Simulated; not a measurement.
# Cd2HgO3: one candidate of a structure search, part 3 of 4

Where does this trial cell of Cd2HgO3 go when cell and atoms are let free?

DFT PBE, scalar-relativistic, plane waves, PAW. Earlier steps stand in the parts before.

## Step 4: Relaxation on the finer mesh

The end of the coarse run is made exact in the group found at a tolerance of 0.06 Å and reduced to its primitive cell.

File input.yaml:

```yaml
crystal:
  lattice:
    - [3.0193411767, -1.7398378282, 0.0]
    - [3.0193411767, 1.7398378282, 0.0]
    - [-2.3279993974, 0.0, 8.9955915711]
  atoms:
    - { symbol: Cd, position: [0.2227733084, 0.2227733084, 0.6487150925] }
    - { symbol: Cd, position: [0.7772266916, 0.7772266916, 0.3512849075] }
    - { symbol: Hg, position: [0.0, 0.0, 0.0] }
    - { symbol: O, position: [0.5, 0.5, 0.5] }
    - { symbol: O, position: [0.0611249246, 0.0611249246, 0.2214055372] }
    - { symbol: O, position: [0.9388750754, 0.9388750754, 0.7785944628] }
basis:
  ecutwfc: 420
kpoints:
  mp_grid: { grid: [12, 12, 4] }
hamiltonian:
  xc: pbe
scf:
  occupations: { method: gaussian, width: 0.1 }
output:
  forces: true
  stress: true
  eigenvalues: true
  write_density: true
  write_potential: true
  elf: true
  volumetric_format: npy
relax:
  adjacent_minimum: "off"
  f_tol: 0.01
  max_steps: 80
  cell: { stress_tol: 0.05 }
```

The run is started by

```sh
$ dft run input.yaml --threads 1 --pin off --max-ram 2560MiB --backend cpu --events-out ev --progress --plain --runs-dir out
```

The log of the run:

```text
Warning: RAYON_NUM_THREADS=1 ignored (pool sized by the plan → 1); use --threads N
Engine: dft, x86_64-unknown-linux-gnu
Pseudopotentials: kind: paw
Pseudopotential: Cd, paw, valence charge 20, recommended cutoff 420 eV (normal), Cd.paw
Pseudopotential: Hg, paw, valence charge 20, recommended cutoff 420 eV (normal), Hg.paw
Pseudopotential: O, paw, valence charge 6, recommended cutoff 420 eV (normal), O.paw
Functional definition: PBE
  parameter kappa = 0.804
  parameter beta = 0.06672455060314922
  exchange = pbe_x(kappa = kappa, mu = beta*pi^2/3)
  correlation = pbe_c(beta = beta)
Crystal: 6 atoms, lattice volume = 94.511 Å³
Basis set: ecut = 420 eV, 1839 PW (Γ), exchange–correlation on 48×48×128 points (8 copies of the dense FFT grid, shifted against one another)
Bands: 47, of which v1, the nominal top of the filled ones, is band 39 counted from 1 (38 counted from 0)
Symmetry: 4 space group operations
Space group: C2/m (ITA 12), of the structure as read, at distance tolerance 4.6e-5 Å
k-points: 164 of 576
Non-local potential: Cd, projectors of the file, l = 0: 3, l = 1: 2, l = 2: 2, l = 3: 1
Non-local potential: Hg, projectors of the file, l = 0: 3, l = 1: 2, l = 2: 2, l = 3: 1
Non-local potential: O, projectors of the file, l = 0: 2, l = 1: 2, l = 2: 1
PAW form: soft (Blöchl's): semilocal exchange-correlation on the pseudo side does not see the compensation charge
PAW one-centre angular grid: Cd, 590 points (default); XC on 64 Gauss nodes
PAW one-centre angular grid: Hg, 590 points (default); XC on 64 Gauss nodes
PAW one-centre angular grid: O, 110 points (default); XC on 64 Gauss nodes
Initial density: superposition of atomic densities (neutral atoms: chi_scale 0, normalization atom), corrected by the library's trained network
Initial wavefunctions: pseudopotential atomic-orbital guess
Functional: x = pbe(κ = 0.804, μ = 0.2195149727645171), c = pbe(β = 0.06672455060314922)
SCF iter   1: F=—  HF=-32022.038958 eV  |F-HF|=—  |Δ(HF+E_count)|=         —  Δρ=1.89e-3  dr2=3.57e-3  ethr=1.77e-3  ⟨swp⟩=5.5  Hψ=26748  notcnv=0  defer=55
preconditioner: auto → Resta (q_TF=auto, 2.642 Å⁻¹)  ε∞=5.8  [insulator: Δε(μ)=0.443 eV  Ē_g=12.747 eV  σ=0.100 eV  W_gap=0.92  n_scr=32 (ndim 8)  ℏωp=28.1 eV  f_vac=0.066  D(μ)=0.11/eV (n_scr^D=0)  ε∞_Penn≈5.8]
SCF iter   2: F=—  HF=-32022.040576 eV  |F-HF|=—  |Δ(HF+E_count)|=   1.62e-3  Δρ=1.08e-3  dr2=8.81e-4  ethr=4.57e-6  ⟨swp⟩=2.1  Hψ=13445  notcnv=0  defer=118
SCF iter   3: F=—  HF=-32022.040675 eV  |F-HF|=—  |Δ(HF+E_count)|=   9.83e-5  Δρ=5.24e-4  dr2=3.82e-4  ethr=1.13e-6  ⟨swp⟩=2.0  Hψ=11300  notcnv=0  defer=118
SCF iter   4: F=—  HF=-32022.040650 eV  |F-HF|=—  |Δ(HF+E_count)|=   2.41e-5  Δρ=1.62e-4  dr2=3.20e-5  ethr=4.90e-7  ⟨swp⟩=2.0  Hψ=9042  notcnv=0  defer=118
SCF iter   5: F=—  HF=-32022.040663 eV  |F-HF|=—  |Δ(HF+E_count)|=   1.21e-5  Δρ=9.89e-5  dr2=7.98e-6  ethr=4.10e-8  ⟨swp⟩=2.0  Hψ=11464  notcnv=0  defer=118
SCF iter   6: F=—  HF=-32022.040664 eV  |F-HF|=—  |Δ(HF+E_count)|=   9.87e-7  Δρ=3.80e-5  dr2=1.13e-6  ethr=1.02e-8  ⟨swp⟩=2.0  Hψ=11628  notcnv=0  defer=118
SCF iter   7: F=-32022.040664 eV  HF=-32022.040664 eV  |F-HF|=6.01e-8  |Δ(HF+E_count)|=   5.49e-7  Δρ=9.20e-6  dr2=7.48e-8  ethr=1.28e-10  ⟨swp⟩=10.6  Hψ=53905  notcnv=0
SCF 1 converged in 7 iterations: F = -32022.040664 eV  dr2 = 7.48e-8
relax step   1: F+E_penalty+E_count = -32022.04066420 eV  Δ(F+E_penalty+E_count) = +0.000e0 eV  max|allowed force component| = 1.966e-2 eV/Å  Δτ_max = 0.0000 Å  P = -0.052 GPa  Ω = 94.511 Å³  (7 SCF iters, dr2 threshold 1.00e-7 eV, accepted)
Crystal: 6 atoms, lattice volume = 94.502 Å³
Initial density: handed on by an earlier stage of this run
Initial wavefunctions: those handed on with the density
iter 1 solved again at ethr=1.30e-7 eV; its pass at ethr=3.10e-3 eV (dr2=1.01e-4 eV) is discarded
SCF iter   1: F=—  HF=-32022.040984 eV  |F-HF|=—  |Δ(HF+E_count)|=         —  Δρ=4.89e-4  dr2=9.19e-5  ethr=1.30e-7  ⟨swp⟩=2.1  Hψ=31839  notcnv=0
preconditioner: auto → Resta (q_TF=auto, 2.642 Å⁻¹)  ε∞=5.9  [insulator: Δε(μ)=0.436 eV  Ē_g=12.736 eV  σ=0.100 eV  W_gap=0.92  n_scr=32 (ndim 8)  ℏωp=28.1 eV  f_vac=0.068  D(μ)=0.11/eV (n_scr^D=0)  ε∞_Penn≈5.9]
SCF iter   2: F=—  HF=-32022.040971 eV  |F-HF|=—  |Δ(HF+E_count)|=   1.23e-5  Δρ=2.45e-4  dr2=2.09e-5  ethr=1.18e-7  ⟨swp⟩=2.8  Hψ=12131  notcnv=0
SCF iter   3: F=—  HF=-32022.040972 eV  |F-HF|=—  |Δ(HF+E_count)|=   6.38e-7  Δρ=9.97e-5  dr2=6.38e-6  ethr=2.68e-8  ⟨swp⟩=2.0  Hψ=11533  notcnv=0
SCF iter   4: F=—  HF=-32022.040971 eV  |F-HF|=—  |Δ(HF+E_count)|=   4.26e-7  Δρ=2.67e-5  dr2=7.48e-7  ethr=8.19e-9  ⟨swp⟩=2.0  Hψ=11199  notcnv=0
SCF iter   5: F=—  HF=-32022.040972 eV  |F-HF|=—  |Δ(HF+E_count)|=   1.98e-7  Δρ=1.96e-5  dr2=3.28e-7  ethr=2.04e-10  ⟨swp⟩=9.1  Hψ=46851  notcnv=0
SCF iter   6: F=-32022.040972 eV  HF=-32022.040972 eV  |F-HF|=6.70e-9  |Δ(HF+E_count)|=   2.67e-8  Δρ=4.48e-6  dr2=1.60e-8  ethr=2.04e-10  ⟨swp⟩=7.9  Hψ=41380  notcnv=0
SCF 2 converged in 6 iterations: F = -32022.040972 eV  dr2 = 1.60e-8
relax step   2: F+E_penalty+E_count = -32022.04097159 eV  Δ(F+E_penalty+E_count) = -3.074e-4 eV  max|allowed force component| = 8.706e-3 eV/Å  Δτ_max = 0.0023 Å  P = -0.017 GPa  Ω = 94.502 Å³  energy of the carried Pulay correction = +2.397e-5 eV  (6 SCF iters, dr2 threshold 1.59e-7 eV, accepted)
Basis set: ecut = 420 eV, 1847 PW (Γ), exchange–correlation on 48×48×128 points (8 copies of the dense FFT grid, shifted against one another)
iter 1 solved again at ethr=7.77e-7 eV; its pass at ethr=3.10e-3 eV (dr2=6.06e-4 eV) is discarded
SCF iter   1: F=—  HF=-32022.041397 eV  |F-HF|=—  |Δ(HF+E_count)|=         —  Δρ=1.41e-3  dr2=6.09e-4  ethr=7.77e-7  ⟨swp⟩=2.2  Hψ=31352  notcnv=0
preconditioner: auto → Resta (q_TF=auto, 2.642 Å⁻¹)  ε∞=5.9  [insulator: Δε(μ)=0.438 eV  Ē_g=12.738 eV  σ=0.100 eV  W_gap=0.92  n_scr=32 (ndim 8)  ℏωp=28.1 eV  f_vac=0.068  D(μ)=0.11/eV (n_scr^D=0)  ε∞_Penn≈5.9]
SCF iter   2: F=—  HF=-32022.041294 eV  |F-HF|=—  |Δ(HF+E_count)|=   1.03e-4  Δρ=7.01e-4  dr2=1.42e-4  ethr=7.77e-7  ⟨swp⟩=2.1  Hψ=12126  notcnv=0
SCF iter   3: F=—  HF=-32022.041290 eV  |F-HF|=—  |Δ(HF+E_count)|=   3.58e-6  Δρ=1.07e-4  dr2=7.25e-6  ethr=1.82e-7  ⟨swp⟩=2.0  Hψ=12106  notcnv=0
SCF iter   4: F=—  HF=-32022.041312 eV  |F-HF|=—  |Δ(HF+E_count)|=   2.20e-5  Δρ=6.43e-5  dr2=3.28e-6  ethr=9.30e-9  ⟨swp⟩=2.0  Hψ=12137  notcnv=0
SCF iter   5: F=—  HF=-32022.041312 eV  |F-HF|=—  |Δ(HF+E_count)|=   1.20e-7  Δρ=2.77e-5  dr2=6.08e-7  ethr=4.21e-9  ⟨swp⟩=2.0  Hψ=8595  notcnv=0
SCF iter   6: F=—  HF=-32022.041312 eV  |F-HF|=—  |Δ(HF+E_count)|=   3.89e-8  Δρ=1.27e-5  dr2=1.46e-7  ethr=7.80e-10  ⟨swp⟩=2.0  Hψ=11907  notcnv=0
SCF iter   7: F=-32022.041312 eV  HF=-32022.041312 eV  |F-HF|=4.47e-10  |Δ(HF+E_count)|=   3.46e-9  Δρ=1.83e-6  dr2=3.19e-9  ethr=6.65e-11  ⟨swp⟩=7.1  Hψ=40110  notcnv=0
SCF 3 converged in 7 iterations: F = -32022.041312 eV  dr2 = 3.19e-9
relax step   3: F+E_penalty+E_count = -32022.04131232 eV  Δ(F+E_penalty+E_count) = -3.407e-4 eV  max|allowed force component| = 6.180e-3 eV/Å  Δτ_max = 0.0101 Å  P = +0.025 GPa  Ω = 94.502 Å³  energy of the carried Pulay correction = +2.480e-5 eV  (7 SCF iters, dr2 threshold 5.19e-8 eV, accepted)
Crystal: 6 atoms, lattice volume = 94.567 Å³
Basis set: ecut = 420 eV, 1867 PW (Γ), exchange–correlation on 48×48×128 points (8 copies of the dense FFT grid, shifted against one another)
iter 1 solved again at ethr=6.07e-6 eV; its pass at ethr=3.10e-3 eV (dr2=4.73e-3 eV) is discarded
SCF iter   1: F=—  HF=-32022.042414 eV  |F-HF|=—  |Δ(HF+E_count)|=         —  Δρ=3.94e-3  dr2=4.71e-3  ethr=6.07e-6  ⟨swp⟩=2.0  Hψ=38652  notcnv=0
preconditioner: auto → Resta (q_TF=auto, 2.642 Å⁻¹)  ε∞=5.9  [insulator: Δε(μ)=0.444 eV  Ē_g=12.736 eV  σ=0.100 eV  W_gap=0.93  n_scr=32 (ndim 8)  ℏωp=28.1 eV  f_vac=0.068  D(μ)=0.11/eV (n_scr^D=0)  ε∞_Penn≈5.9]
SCF iter   2: F=—  HF=-32022.041587 eV  |F-HF|=—  |Δ(HF+E_count)|=   8.27e-4  Δρ=1.95e-3  dr2=1.09e-3  ethr=6.04e-6  ⟨swp⟩=2.0  Hψ=12095  notcnv=0
SCF iter   3: F=—  HF=-32022.041530 eV  |F-HF|=—  |Δ(HF+E_count)|=   5.68e-5  Δρ=2.28e-4  dr2=2.80e-5  ethr=1.40e-6  ⟨swp⟩=2.0  Hψ=12086  notcnv=0
SCF iter   4: F=—  HF=-32022.041559 eV  |F-HF|=—  |Δ(HF+E_count)|=   2.82e-5  Δρ=1.46e-4  dr2=1.69e-5  ethr=3.59e-8  ⟨swp⟩=2.0  Hψ=12137  notcnv=0
SCF iter   5: F=—  HF=-32022.041555 eV  |F-HF|=—  |Δ(HF+E_count)|=   3.98e-6  Δρ=3.63e-5  dr2=9.00e-7  ethr=2.17e-8  ⟨swp⟩=2.0  Hψ=12136  notcnv=0
SCF iter   6: F=—  HF=-32022.041571 eV  |F-HF|=—  |Δ(HF+E_count)|=   1.67e-5  Δρ=2.52e-5  dr2=5.44e-7  ethr=1.15e-9  ⟨swp⟩=2.0  Hψ=12127  notcnv=0
SCF iter   7: F=—  HF=-32022.041571 eV  |F-HF|=—  |Δ(HF+E_count)|=   7.13e-8  Δρ=4.21e-6  dr2=1.30e-8  ethr=6.98e-10  ⟨swp⟩=2.0  Hψ=11809  notcnv=0
SCF iter   8: F=-32022.041571 eV  HF=-32022.041571 eV  |F-HF|=1.64e-9  |Δ(HF+E_count)|=   7.44e-9  Δρ=1.18e-6  dr2=8.24e-10  ethr=1.53e-11  ⟨swp⟩=6.6  Hψ=38303  notcnv=0
SCF 4 converged in 8 iterations: F = -32022.041571 eV  dr2 = 8.24e-10
relax step   4: F+E_penalty+E_count = -32022.04157118 eV  Δ(F+E_penalty+E_count) = -2.589e-4 eV  max|allowed force component| = 9.590e-3 eV/Å  Δτ_max = 0.0287 Å  P = +0.000 GPa  Ω = 94.567 Å³  energy of the carried Pulay correction = -1.529e-4 eV  (8 SCF iters, dr2 threshold 1.19e-8 eV, accepted)
Initial wavefunctions: pseudopotential atomic-orbital guess (no wavefunctions were taken with the density)
iter 1 solved again at ethr=9.74e-8 eV; its pass at ethr=3.10e-3 eV (dr2=7.60e-5 eV) is discarded
SCF iter   1: F=—  HF=-32022.041791 eV  |F-HF|=—  |Δ(HF+E_count)|=         —  Δρ=1.60e-4  dr2=1.11e-6  ethr=9.74e-8  ⟨swp⟩=3.0  Hψ=45970  notcnv=0
preconditioner: auto → Resta (q_TF=auto, 2.642 Å⁻¹)  ε∞=5.9  [insulator: Δε(μ)=0.445 eV  Ē_g=12.736 eV  σ=0.100 eV  W_gap=0.93  n_scr=32 (ndim 8)  ℏωp=28.1 eV  f_vac=0.068  D(μ)=0.11/eV (n_scr^D=0)  ε∞_Penn≈5.9]
SCF iter   2: F=—  HF=-32022.042022 eV  |F-HF|=—  |Δ(HF+E_count)|=   2.31e-4  Δρ=8.13e-5  dr2=2.84e-7  ethr=1.43e-9  ⟨swp⟩=2.0  Hψ=12819  notcnv=0
SCF iter   3: F=—  HF=-32022.042092 eV  |F-HF|=—  |Δ(HF+E_count)|=   7.01e-5  Δρ=6.38e-6  dr2=2.79e-8  ethr=3.64e-10  ⟨swp⟩=2.0  Hψ=12137  notcnv=0
SCF iter   4: F=—  HF=-32022.042092 eV  |F-HF|=—  |Δ(HF+E_count)|=   2.76e-8  Δρ=1.65e-6  dr2=1.14e-9  ethr=3.58e-11  ⟨swp⟩=2.0  Hψ=11809  notcnv=0
SCF iter   5: F=—  HF=-32022.042092 eV  |F-HF|=—  |Δ(HF+E_count)|=  6.91e-10  Δρ=6.32e-7  dr2=1.20e-10  ethr=1.46e-12  ⟨swp⟩=2.0  Hψ=11809  notcnv=0
SCF iter   6: F=-32022.042092 eV  HF=-32022.042092 eV  |F-HF|=2.91e-11  |Δ(HF+E_count)|=  4.69e-10  Δρ=1.81e-7  dr2=2.56e-11  ethr=1.00e-12  ⟨swp⟩=5.1  Hψ=32180  notcnv=0
SCF 5 converged in 6 iterations: F = -32022.042092 eV  dr2 = 2.56e-11
relax step   5: F+E_penalty+E_count = -32022.04209185 eV  Δ(F+E_penalty+E_count) = -5.207e-4 eV  max|allowed force component| = 9.395e-3 eV/Å  Δτ_max = 0.0000 Å  P = +0.007 GPa  Ω = 94.567 Å³  stress off target by 2.87e-2 GPa  SCF on the basis re-selected at this cell (its energy is not comparable with the rows above)  (6 SCF iters)
basis re-selected at this cell: Δ(F+E_penalty+E_count) = -5.207e-4 eV, ΔP = +0.007 GPa vs the last step (what re-selecting the basis moved, of the pressure what is left beyond the Pulay correction that the steps carried, after the strain that the cell walked since its last selection, with what the two solves' SCF thresholds leave and, on support functions, any second-order correction that the steps lacked; it is no measure of the basis error at this ecutwfc). This SCF's stress stands 2.87e-2 GPa from its target on what of the cell is left free (relax.cell.stress_tol is 5.00e-2 GPa) and its largest allowed force component is 9.39e-3 eV/Å (relax.f_tol is 1.00e-2 eV/Å): within both
SCF converged after 6 iterations
Free energy (F): -32022.042092 eV
Harris-Foulkes:  -32022.042092 eV  (|F-HF|=2.91e-11)
Internal energy: -32022.041517 eV  (E = F + TS)
E sigma→0 (E₀):  -32022.041804 eV
Entropy (-TS):   -0.000575 eV (-0.096 meV/atom)
Fermi energy:    10.331692 eV
--- Per-component energies (eV) ---
  E_band       = -1278.998917
  E_kinetic    = 2132.713292
  E_local      = -10283.115026  (includes V_loc(G=0)·N_el)
  E_nonlocal   = 288.018408
  E_hartree    = 4600.269500
  E_xc         = -792.504138
  E_vxc        = -984.314474  (∫ρ·V_xc dr)
  E_paw        = -18587.372208  (= ΣΔE_a)
  E_vpaw       = -1632.848256  (= ΣTr[D̂ρ^β])
  E_aug_tail   = 0.008096  (compensation charges beyond the density's cutoff)
  E_ewald      = -9380.059441
  E_smearing   = -0.000575  (= −TS)
  E_closure    = -0.000000  (closes the sum)
  Σ components = -32022.042092   (vs F -32022.042092, Δ=0.00e0)
--- Forces (eV/Å), atoms counted from 1 ---
  atom   1  Cd     0.00696018     0.00000000    -0.00314017
  atom   2  Cd    -0.00696018    -0.00000000     0.00314017
  atom   3  Hg    -0.00000000     0.00000000     0.00000000
  atom   4  O      0.00000000     0.00000000     0.00000000
  atom   5  O      0.00939484     0.00000000     0.00331054
  atom   6  O     -0.00939484    -0.00000000    -0.00331054
  max |Σ_I F_I| component: 1.73e-18 eV/Å
--- Stress (GPa, compression-positive) ---
        0.007923       0.000000       0.019278
        0.000000       0.002599       0.000000
        0.019278       0.000000       0.010844
  P = ⅓ Tr σ = 0.0071 GPa (0.071 kbar)
--- Band table (eV; the first three rows and the last of 164) ---
  k-point 0: bands = ["-104.3601", "-89.9858", "-89.9853", "-52.9107", "-52.7505", "-52.7496", "-51.1045", "-51.0976", "-51.0684", "-51.0670", "-51.0670", "-51.0657", "-7.3876", "-6.8584", "-6.0601", "2.5389", "3.2397", "3.3373", "3.3397", "3.4384", "3.4430", "3.5441", "3.7480", "3.7529", "3.8891", "3.8959", "4.0956", "4.1099", "4.1720", "4.1721", "4.8061", "6.6882", "8.4874", "8.8561", "8.8582", "9.7330", "9.7407", "10.0180", "10.0200", "10.1357", "13.6839", "13.9524", "16.2969", "18.7324", "22.0610", "22.0791", "23.0673"]
  k-point 1: bands = ["-104.3601", "-89.9858", "-89.9853", "-52.9106", "-52.7505", "-52.7496", "-51.1045", "-51.0975", "-51.0684", "-51.0670", "-51.0670", "-51.0657", "-7.3646", "-6.9048", "-6.0336", "2.4241", "3.2544", "3.2576", "3.3286", "3.5690", "3.5738", "3.5891", "3.7516", "3.7568", "3.8872", "3.8933", "4.0311", "4.0397", "4.1828", "4.1865", "4.8604", "6.7012", "8.0927", "8.9507", "8.9536", "9.5254", "9.5301", "10.1395", "10.1416", "10.7141", "12.9492", "14.4893", "16.0520", "19.2581", "21.9982", "22.0497", "22.0918"]
  k-point 2: bands = ["-104.3601", "-89.9858", "-89.9853", "-52.9106", "-52.7505", "-52.7496", "-51.1045", "-51.0975", "-51.0684", "-51.0670", "-51.0670", "-51.0657", "-7.3374", "-6.9538", "-6.0090", "2.3344", "3.2132", "3.2157", "3.3756", "3.6448", "3.6827", "3.6864", "3.7550", "3.7605", "3.9170", "3.9199", "3.9204", "3.9228", "4.1888", "4.1935", "4.9266", "6.7175", "7.7819", "9.1617", "9.1657", "9.2484", "9.2519", "10.2120", "10.2133", "11.4461", "12.2400", "14.7771", "15.8171", "20.1460", "20.9328", "21.9439", "22.0215"]
  k-point 163: bands = ["-104.3599", "-89.9853", "-89.9852", "-52.9099", "-52.7580", "-52.7527", "-51.1016", "-51.0992", "-51.0745", "-51.0733", "-51.0690", "-51.0670", "-7.1492", "-6.6668", "-5.8800", "2.5193", "2.9790", "3.2493", "3.3707", "3.4563", "3.6747", "3.8784", "3.8971", "3.9950", "4.0773", "4.2313", "4.2867", "4.3102", "4.3452", "4.3890", "6.6485", "6.7751", "7.1491", "7.6051", "8.0027", "8.4512", "8.7462", "9.4959", "10.2263", "12.1556", "14.0764", "15.1356", "16.2824", "16.9127", "19.0851", "19.2558", "19.9854"]
--- Relaxed structure (4 steps of the walk, 4 accepted, 1 SCFs on fresh bases) ---
  F+E_penalty+E_count = -32022.04209185 eV   max|allowed force component| = 9.395e-3 eV/Å   (the final SCF, on the basis selected at the relaxed cell)
  cell:  # Å, volume = 94.5668 Å³
    - [3.018841720178629, -1.7402970266202298, 0.03177932426979909]
    - [3.018841720178629, 1.7402970266202298, 0.03177932426979909]
    - [-2.2329334412131097, -1.1013408793927023e-17, 8.976549311614507]
  atoms:
    - { symbol: Cd, position: [0.2190411128170382, 0.2190411128170382, 0.6488098688666029] }
    - { symbol: Cd, position: [0.7809588871829619, 0.7809588871829619, 0.35119013113339737] }
    - { symbol: Hg, position: [-2.6826173463156125e-20, -2.6826173463156125e-20, 8.035062981803283e-21] }
    - { symbol: O, position: [0.5, 0.5, 0.5000000000000001] }
    - { symbol: O, position: [0.0679049147824013, 0.0679049147824013, 0.22156152831741127] }
    - { symbol: O, position: [0.932095085217599, 0.932095085217599, 0.7784384716825887] }
```

Run time: 7.4 min. Hardware: 1 thread of Intel Xeon at 2.50GHz (Skylake/Cascade Lake), shared host; peak memory 0.77 GiB.

Step by step:

```csv
step,E - E(step 1) (eV/cell),largest force component (eV/Å),pressure (GPa),volume (Å³)
1,0.0000,0.0197,-0.05,94.51
2,-0.0003,0.0087,-0.02,94.50
3,-0.0006,0.0062,0.02,94.50
4,-0.0009,0.0096,0.00,94.57
5,-0.0014,0.0094,0.01,94.57
```

Step 1 is the start. Step 5 repeats the geometry before it on a plane-wave basis chosen anew for that cell, so its energy need not be comparable with the rows above.

Lengths and angles in the start's conventional setting:

|  | before | after | change |
| --- | --- | --- | --- |
| a (Å) | 6.039 | 6.038 | 0.0 % |
| b (Å) | 3.480 | 3.481 | 0.0 % |
| c (Å) | 9.292 | 9.250 | -0.5 % |
| β (°) | 104.51 | 103.37 | -1.1 % |
| volume (Å³/atom) | 15.75 | 15.76 | +0.1 % |
| shortest distance (Å) | 1.997 | 1.995 | -0.1 % |
| space group (0.01 Å) | C2/m | C2/m | same |

The run keeps the 4 symmetry operations of the start, so it could not have lowered the symmetry.

The maps below are laid out on this run's own conventional cell (a, b, c = 6.038, 3.481, 9.250 Å).

Density in a lattice plane of the grid's cell (edges 6.04 and 9.25 Å, at 0.000 of the third edge), which holds Cd and Hg and O.

Values in e/Å³, 12 rows by 8 columns:
```
 2.56  0.32  0.04  0.04  0.05  0.03  0.09  1.00
 2.11  0.17  0.05  0.05  0.03  0.02  0.09  1.32
 2.64  0.29  0.90  0.24  0.04  0.03  0.23  4.66
 0.20  5.13 21.70  0.87  0.07  0.07  0.11  0.25
 0.13  2.87  3.96  0.30  0.82  0.40  0.07  0.04
 0.09  0.11  0.12  0.89  7.62  0.89  0.12  0.11
 0.13  0.04  0.07  0.40  0.82  0.30  3.96  2.87
 0.20  0.25  0.11  0.07  0.07  0.87 21.70  5.13
 2.64  4.66  0.23  0.03  0.04  0.24  0.90  0.29
 2.11  1.32  0.09  0.02  0.03  0.05  0.05  0.17
 2.56  1.00  0.09  0.03  0.05  0.04  0.04  0.32
17.45  3.03  0.10  0.05  0.08  0.05  0.10  3.03
```
Columns run along the first of these edges and rows up along the second, over one cell in 8 and 12 even steps from the bottom left corner. Atoms in the plane (fractional): Cd at (0.22, 0.65), Cd at (0.78, 0.35), Hg at (0.00, 0.00), O at (0.50, 0.50), O at (0.07, 0.22), O at (0.93, 0.78).

ELF in the same plane.

Ten even steps from ' ' (0.01) to '@' (0.85):
```
**++==--                ::--++**
::::....                ..::::::
%%**::                  ..--**%%
%%@@--                  ==%%%%==
@@**..::--::..          ++@@%%**
++..--**##++::          ::##%%%%
  ::**@@@@**::  ....      ..::..
..--++##**==..--####++..        
  ..::--::..==@@@@@@%%==        
          --@@%%::%%@@--        
          ==%%@@@@@@==..::--::..
..        ..++####--..==**##++--
  ..::..      ....  ::**@@@@**::
++%%%%##::          ::++##**--..
@@**%%@@++          ..::--::..**
%%==%%%%==                  --@@
%%%%**--..                  ::**
::::::::..                ....::
****++--::                --==++
@@**++==..              ..==++**
```
Columns run along the first of these edges and rows up along the second, over one cell in 16 and 20 even steps from the bottom left corner. Atoms in the plane (fractional): Cd at (0.22, 0.65), Cd at (0.78, 0.35), Hg at (0.00, 0.00), O at (0.50, 0.50), O at (0.07, 0.22), O at (0.93, 0.78).

Both are smooth fields of the valence electrons: close to the nuclei they are not physical.

Maxima of ELF outside the ion cores: 0.86 in the shell around O, 0.6 Å from O.

[end of part 3 of 4]
